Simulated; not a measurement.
# BP (F-43m): relaxation of cell and ions from a Python script

What cell does BP (F-43m) relax to? Wanted for BP (F-43m): a relaxation of cell and ions.

Program: an electronic-structure code through its Python package. Level of theory: DFT LDA, plane waves, PAW. These are calculated values, not measurements.

### 1 The structure

Symmetry: F-43m, No. 216, cubic system. The conventional cell has a = 4.538 Å, b = 4.538 Å, c = 4.538 Å, α = 90.00°, β = 90.00°, γ = 90.00°. B (site symmetry -43m) is surrounded by 4 P at 1.97 Å. P (site symmetry -43m) has 4 B at 1.97 Å as nearest neighbours.

The script holds or builds the structure itself.

### 2 The script

File bp_vcrelax.py:

```python
"""Relax cell and ions of BP."""

from pathlib import Path
import json

import dft as az
from ase.data import atomic_numbers
import matplotlib.pyplot as plt
import numpy as np
import spglib

def edges_and_angles(cell):
    cell = np.asarray(cell)
    a, b, c = np.linalg.norm(cell, axis=1)
    cosines = cell[1] @ cell[2] / (b * c), cell[0] @ cell[2] / (a * c), cell[0] @ cell[1] / (a * b)
    return (a, b, c, *np.degrees(np.arccos(cosines)))

bp = (
    az.Lattice.of((0.0, 2.269, 2.269), (2.269, 0.0, 2.269), (2.269, 2.269, 0.0))
    .atom("B", (0.0, 0.0, 0.0))
    .atom("P", (0.25, 0.25, 0.25))
)

# a pressure is positive in compression
calculation = bp.calculation()
calculation = calculation.functional("lda")
calculation = calculation.basis(470)
calculation = calculation.kpoints(8, 8, 8)
calculation = calculation.occupations("fixed")
calculation = calculation.relax(max_steps=100, pressure=100 * az.kbar)
calculation = calculation.density()
calculation = calculation.potential().electron_localization_function()
calculation = calculation.output_files(volumetric_format="npy")
done = calculation.run(threads=1, events_out="stream.ndjson")
with open("stream.ndjson") as stream:
    events = [json.loads(line) for line in stream]
steps = [e["data"] for e in events if e["event"] == "relax_step"]
summary = done.report
print("step   energy (eV)     max comp. (eV/A)   P (GPa)  SCF")
for s in steps:
    print(f"{s['step']:4d} {s['lagrangian_ev']:15.5f} {s['allowed_force_max_ev_ang']:12.4f} {s['pressure_gpa']:10.3f} {s['n_scf']:5d}")

first, last = steps[0], steps[-1]
symbols = [site.symbol for site in done.lattice.sites]
print(f"energy gained {first['lagrangian_ev'] - last['lagrangian_ev']:.4f} eV in {len(steps) - 1} steps")
for label, vectors in (("before", first["cell_ang"]), ("after", done.lattice.cell_ang)):
    print(label, "a b c (A) {:.4f} {:.4f} {:.4f}  angles {:.2f} {:.2f} {:.2f}".format(*edges_and_angles(vectors)), f" V = {abs(np.linalg.det(vectors)):.3f} A^3")
print("final stress xx yy zz (GPa, compression positive):", np.round(np.diag(summary["stress_gpa"]), 3) + 0.0)

fig, (top, bottom) = plt.subplots(2, 1, sharex=True, figsize=(4.5, 4))
top.plot([s["lagrangian_ev"] - last["lagrangian_ev"] for s in steps], "o-")
top.set_ylabel("E - E(final) (eV)")
bottom.semilogy([max(s["allowed_force_max_ev_ang"], 1e-6) for s in steps], "s-")
bottom.set(xlabel="step", ylabel="largest force (eV/A)")
fig.tight_layout()
fig.savefig("relax.png", dpi=100)

print("relaxed fractional positions")
for site in done.lattice.sites:
    print(f"  {site.symbol:2s}", " ".join(f"{v % 1:8.5f}" for v in np.round(site.position_frac, 5)))

change = np.array(last["positions_ang"]) @ np.linalg.inv(last["cell_ang"]) - np.array(first["positions_ang"]) @ np.linalg.inv(first["cell_ang"])
moved = np.linalg.norm(change @ np.array(last["cell_ang"]), axis=1)
print("displacement within the cell, strain taken out (A):", " ".join(f"{s}:{d:.3f}" for s, d in zip(symbols, moved)))

n_atoms = len(summary["lattice"]["sites"])
print("F =", round(summary["free_energy_ev"], 4), "eV for", n_atoms, "atoms")
print("E(sigma -> 0) =", round(summary["energy_sigma0_ev"], 4), "eV, TS =", round(summary["entropy_ts_ev"], 5), "eV")
print("closed by", summary["closed_by"], "after", summary["n_iterations"], "iterations")

folder = Path(done.write_results("fields"))
print("densities in e/A^3, potentials in eV, ELF without unit")
for name in sorted(p.name for p in folder.glob("*.npy")):
    field = np.load(folder / name)
    print(f"{name:16s} {str(field.shape):16s} min {field.min():10.4f}  mean {field.mean():10.4f}  max {field.max():10.4f}")

spg_cell = (done.lattice.cell_ang, [s.position_frac for s in done.lattice.sites], [atomic_numbers[s.symbol] for s in done.lattice.sites])
# the group found depends on the tolerance
for tolerance in (1e-5, 1e-3, 1e-1):
    print(f"symprec {tolerance:g} A: {spglib.get_spacegroup(spg_cell, symprec=tolerance)}")
print("operations used by the run:", summary["n_symmetry_ops"])
```

### 3 Launch

On the command line:

```sh
$ python bp_vcrelax.py
```

Output:

```text
step   energy (eV)     max comp. (eV/A)   P (GPa)  SCF
   1      -876.62556       0.0000     -5.225     6
   2      -876.63292       0.0000      3.633     5
   3      -876.59885       0.0000     10.780     5
   4      -876.60411       0.0000      9.968     4
   5      -876.60384       0.0000      9.954     5
energy gained -0.0217 eV in 4 steps
before a b c (A) 3.2089 3.2089 3.2089  angles 60.00 60.00 60.00  V = 23.363 A^3
after a b c (A) 3.1213 3.1213 3.1213  angles 60.00 60.00 60.00  V = 21.503 A^3
final stress xx yy zz (GPa, compression positive): [9.954 9.954 9.954]
relaxed fractional positions
  B   0.00000  0.00000  0.00000
  P   0.25000  0.25000  0.25000
displacement within the cell, strain taken out (A): B:0.000 P:0.000
F = -876.6038 eV for 2 atoms
E(sigma -> 0) = -876.6038 eV, TS = 0.0 eV
closed by deck_thresholds after 5 iterations
densities in e/A^3, potentials in eV, ELF without unit
elf.npy          (24, 24, 24)     min     0.0000  mean     0.4371  max     0.9526
rho.npy          (24, 24, 24)     min     0.0283  mean     0.3720  max     1.0084
v_es.npy         (24, 24, 24)     min   -63.8349  mean     1.9278  max    13.2988
v_tot.npy        (24, 24, 24)     min   -88.3186  mean    -9.5144  max     7.0459
symprec 1e-05 A: F-43m (216)
symprec 0.001 A: F-43m (216)
symprec 0.1 A: F-43m (216)
operations used by the run: 24
```

It took 5.2 s on 1 thread of Arm Neoverse V1, shared host; peak memory 0.38 GiB.

Lines on the test bed's own set-up are left out of the output.

### 4 Size and end state of the run

From the engine's report, whether the script printed it or not:

| item | value |
| --- | --- |
| SCF cycles in all | 25 |
| k-points solved | 29 |
| plane waves | 531 |
| bands | 8 |
| valence electrons | 8 |
| free energy (eV) | -876.60384 |
| Fermi level (eV) | 10.216 |
| lowest empty less highest filled level on the mesh, by band count (eV) | 1.131 |
| pressure (GPa; positive when compressed) | 9.95 |

### 5 Path of the relaxation

The steps of the relaxation:

| step | E - E(step 1) (eV/cell) | largest force component (eV/Å) | pressure (GPa) | volume (Å³) |
| --- | --- | --- | --- | --- |
| 1 | 0.0000 | 0.0000 | -5.23 | 23.36 |
| 2 | -0.0074 | 0.0000 | 3.63 | 22.19 |
| 3 | 0.0267 | 0.0000 | 10.78 | 21.42 |
| 4 | 0.0214 | 0.0000 | 9.97 | 21.50 |
| 5 | 0.0217 | 0.0000 | 9.95 | 21.50 |

Step 1 is the start. Step 5 repeats the geometry before it on a plane-wave basis chosen anew for that cell, so its energy need not be comparable with the rows above.

Lengths and angles in the start's conventional setting:

«Before» is this run's own start.

|  | before | after | change |
| --- | --- | --- | --- |
| a (Å) | 4.538 | 4.414 | -2.7 % |
| b (Å) | 4.538 | 4.414 | -2.7 % |
| c (Å) | 4.538 | 4.414 | -2.7 % |
| volume (Å³/atom) | 11.68 | 10.75 | -8.0 % |
| shortest distance (Å) | 1.965 | 1.911 | -2.7 % |
| space group (0.01 Å) | F-43m | F-43m | same |

Forces and stress were held to the start's 24 operations: a distortion of lower symmetry was not tested.

Under a set pressure the enthalpy E + pV is minimised, so E itself may rise.

### 6 Real-space pictures

The maps below are laid out on this run's own conventional cell (a, b, c = 4.414, 4.414, 4.414 Å).

Density in a lattice plane of the grid's cell (edges 4.41 and 4.41 Å, at 0.000 of the third edge), which holds B.

Values in e/Å³, 12 rows by 12 columns:
```
0.67 0.75 0.55 0.32 0.17 0.10 0.08 0.10 0.17 0.32 0.55 0.75
0.58 0.55 0.46 0.34 0.23 0.17 0.15 0.17 0.23 0.34 0.46 0.55
0.31 0.32 0.34 0.34 0.34 0.32 0.31 0.32 0.34 0.34 0.34 0.32
0.15 0.17 0.23 0.34 0.46 0.55 0.58 0.55 0.46 0.34 0.23 0.17
0.08 0.10 0.17 0.32 0.55 0.75 0.67 0.75 0.55 0.32 0.17 0.10
0.06 0.08 0.15 0.31 0.58 0.67 0.24 0.67 0.58 0.31 0.15 0.08
0.08 0.10 0.17 0.32 0.55 0.75 0.67 0.75 0.55 0.32 0.17 0.10
0.15 0.17 0.23 0.34 0.46 0.55 0.58 0.55 0.46 0.34 0.23 0.17
0.31 0.32 0.34 0.34 0.34 0.32 0.31 0.32 0.34 0.34 0.34 0.32
0.58 0.55 0.46 0.34 0.23 0.17 0.15 0.17 0.23 0.34 0.46 0.55
0.67 0.75 0.55 0.32 0.17 0.10 0.08 0.10 0.17 0.32 0.55 0.75
0.24 0.67 0.58 0.31 0.15 0.08 0.06 0.08 0.15 0.31 0.58 0.67
```
Columns run along the first of these edges and rows up along the second, over one cell in 12 and 12 even steps from the bottom left corner. Atoms in the plane (fractional): B at (0.00, 0.00), B at (0.50, 0.50).

ELF in the same plane.

Ten even steps from ' ' (0.00) to '@' (0.75):
```
    --##%%%%**==::..          ..::==**%%%%**--..
--==##@@@@@@##++--::..      ..::--++##@@@@@@##==
####@@@@@@@@##**==--::::..::::--==**##@@@@@@@@##
##%%%%@@@@%%##****++====--====++****##%%@@@@%%%%
****##################******##################**
--====++****##%%@@@@%%%%##%%%%@@@@%%##****++====
..::::--==**##@@@@@@@@######@@@@@@@@##**==--::::
    ..::--++##@@@@@@##==--==##@@@@@@##++--::..  
      ..::==**%%%%##--    ..--##%%%%**==::..    
      ..::==**####++::      ::++####**==::..    
      ..::==**%%%%**--..    --##%%%%**==::..    
    ..::--++##@@@@@@##==--==##@@@@@@##++--::..  
..::::--==**##@@@@@@@@######@@@@@@@@##**==--::::
--====++****##%%@@@@%%%%##%%%%@@@@%%##****++====
****##################******##################**
##%%%%@@@@%%##****++====--====++****##%%@@@@%%%%
####@@@@@@@@##**==--::::..::::--==**##@@@@@@@@##
--==##@@@@@@##++--::..      ..::--++##@@@@@@##==
  ..--##%%%%**==::..          ..::==**%%%%##--  
    ::++####**==::..          ..::==**####++::  
```
Columns run along the first of these edges and rows up along the second, over one cell in 24 and 20 even steps from the bottom left corner. Atoms in the plane (fractional): B at (0.00, 0.00), B at (0.50, 0.50).

Both are smooth fields of the valence electrons: close to the nuclei they are not physical.

Maxima of ELF outside the ion cores: 0.95 on the P–B line, 0.9 Å from P.

### 7 The same input on the command line

Run from a file, the same calculation prints its log.

File input.yaml:

```yaml
crystal:
  lattice:
    - [0.0, 2.269, 2.269]
    - [2.269, 0.0, 2.269]
    - [2.269, 2.269, 0.0]
  atoms:
    - { symbol: B, position: [0.0, 0.0, 0.0] }
    - { symbol: P, position: [0.25, 0.25, 0.25] }
basis:
  ecutwfc: 470.0
kpoints:
  mp_grid: { grid: [8, 8, 8] }
hamiltonian:
  xc: lda
scf:
  occupations: { method: fixed }
relax:
  max_steps: 100
  cell: { p_target: 10.0 }
output:
  write_density: true
  write_potential: true
  volumetric_format: npy
  elf: true
```

On the command line:

```sh
$ dft run input.yaml --threads 1 --pin off --max-ram 3072MiB --backend cpu --events-out ev --progress --plain --runs-dir out
```

Output (excerpt; [...] marks lines left out):

```text
Warning: RAYON_NUM_THREADS=1 ignored (pool sized by the plan → 1); use --threads N
[...]
Pseudopotentials: kind: paw
Pseudopotential: B, paw, valence charge 3, recommended cutoff 420 eV (normal), B.paw
Pseudopotential: P, paw, valence charge 5, recommended cutoff 420 eV (normal), P.paw
Functional definition: SPW92
[...]
Crystal: 2 atoms, lattice volume = 23.363 Å³
Basis set: ecut = 470 eV, 537 PW (Γ)
Bands: 8, of which v1, the nominal top of the filled ones, is band 4 counted from 1 (3 counted from 0)
Symmetry: 24 space group operations
Space group: F-43m (ITA 216), of the structure as read, at distance tolerance 2.9e-5 Å
k-points: 29 of 512 (time reversal used)
[...]
SCF iter   1: F=—  HF=-876.626734 eV  |F-HF|=—  |Δ(HF+E_count)|=         —  Δρ=5.27e-3  dr2=5.22e-3  ethr=1.77e-3  ⟨swp⟩=5.1  Hψ=1704  notcnv=0  defer=56
[...]
  atom   2  P     -0.00000000    -0.00000000    -0.00000000
[...]
--- Stress (GPa, compression-positive) ---
        9.954148       0.000000       0.000000
        0.000000       9.954148       0.000000
        0.000000       0.000000       9.954148
  P = ⅓ Tr σ = 9.9541 GPa (99.541 kbar)
--- Band table (eV; the first three rows and the last of 29) ---
  k-point 0: bands = ["-5.9290", "10.2157", "10.2157", "10.2157", "13.7344", "13.7344", "13.7344", "18.8624"]
[...]
--- Relaxed structure (4 steps of the walk, 4 accepted, 1 SCFs on fresh bases) ---
  F+E_penalty+E_count = -876.60384244 eV   max|allowed force component| = 1.203e-16 eV/Å   (the final SCF, on the basis selected at the relaxed cell)
  cell:  # Å, volume = 21.5026 Å³
    - [6.623983642764269e-34, 2.207090420861418, 2.207090420861418]
    - [2.207090420861418, 3.719621584013781e-33, 2.207090420861418]
    - [2.207090420861418, 2.207090420861418, 3.36294554171109e-33]
  atoms:
    - { symbol: B, position: [-3.4305715551190305e-34, 5.976975183660991e-34, 5.906241749534824e-34] }
    - { symbol: P, position: [0.25, 0.25, 0.25] }
```

Run time: 3.7 s. Hardware: 1 thread of Arm Neoverse V1, shared host; peak memory 0.26 GiB.

Script and command line differ by 0.000 meV in the energy.

### 8 Results

| quantity | value |
| --- | --- |
| free energy | -876.6038 eV (-438.3019 eV/atom) |
| moves of the relaxation | 3 |
| last largest force component | 0.0000 eV/Å |
| relaxed conventional cell | a = 4.414 Å, b = 4.414 Å, c = 4.414 Å, α = 90.00°, β = 90.00°, γ = 90.00° |
| space group at the end | F-43m |
| highest ELF outside the cores | 0.95, on the P–B line |

What this shows: Over 3 moves the cell shrank by 8.0 % in volume under the 10 GPa asked, and the space group stayed F-43m. Notes:
- Forces vanish by symmetry, so the ions can't move, and the end may be a saddle.
- Part of the cell is held or a pressure is applied, so the end point needn't be the zero-pressure lattice.
- At a fixed pressure a relaxation lowers the enthalpy F + PV, while F alone can rise.
- The Fermi level of a run with fixed occupations marks the highest occupied state on its mesh, not mid-gap.
- Energies along a relaxation are free energies. Rows at an unchanged volume are solved on a plane-wave basis chosen afresh for that cell, so the energy jumps there and such rows are no steps of the walk.
- Edges and angles that the script prints are those of the cell as typed, here a primitive one.
- Symmetry holds the cell in this phase, whether or not it is the stable one at this pressure.
- Densities and potentials on the grid are those of the valence electrons, and inside the cores they hang on the potentials used.
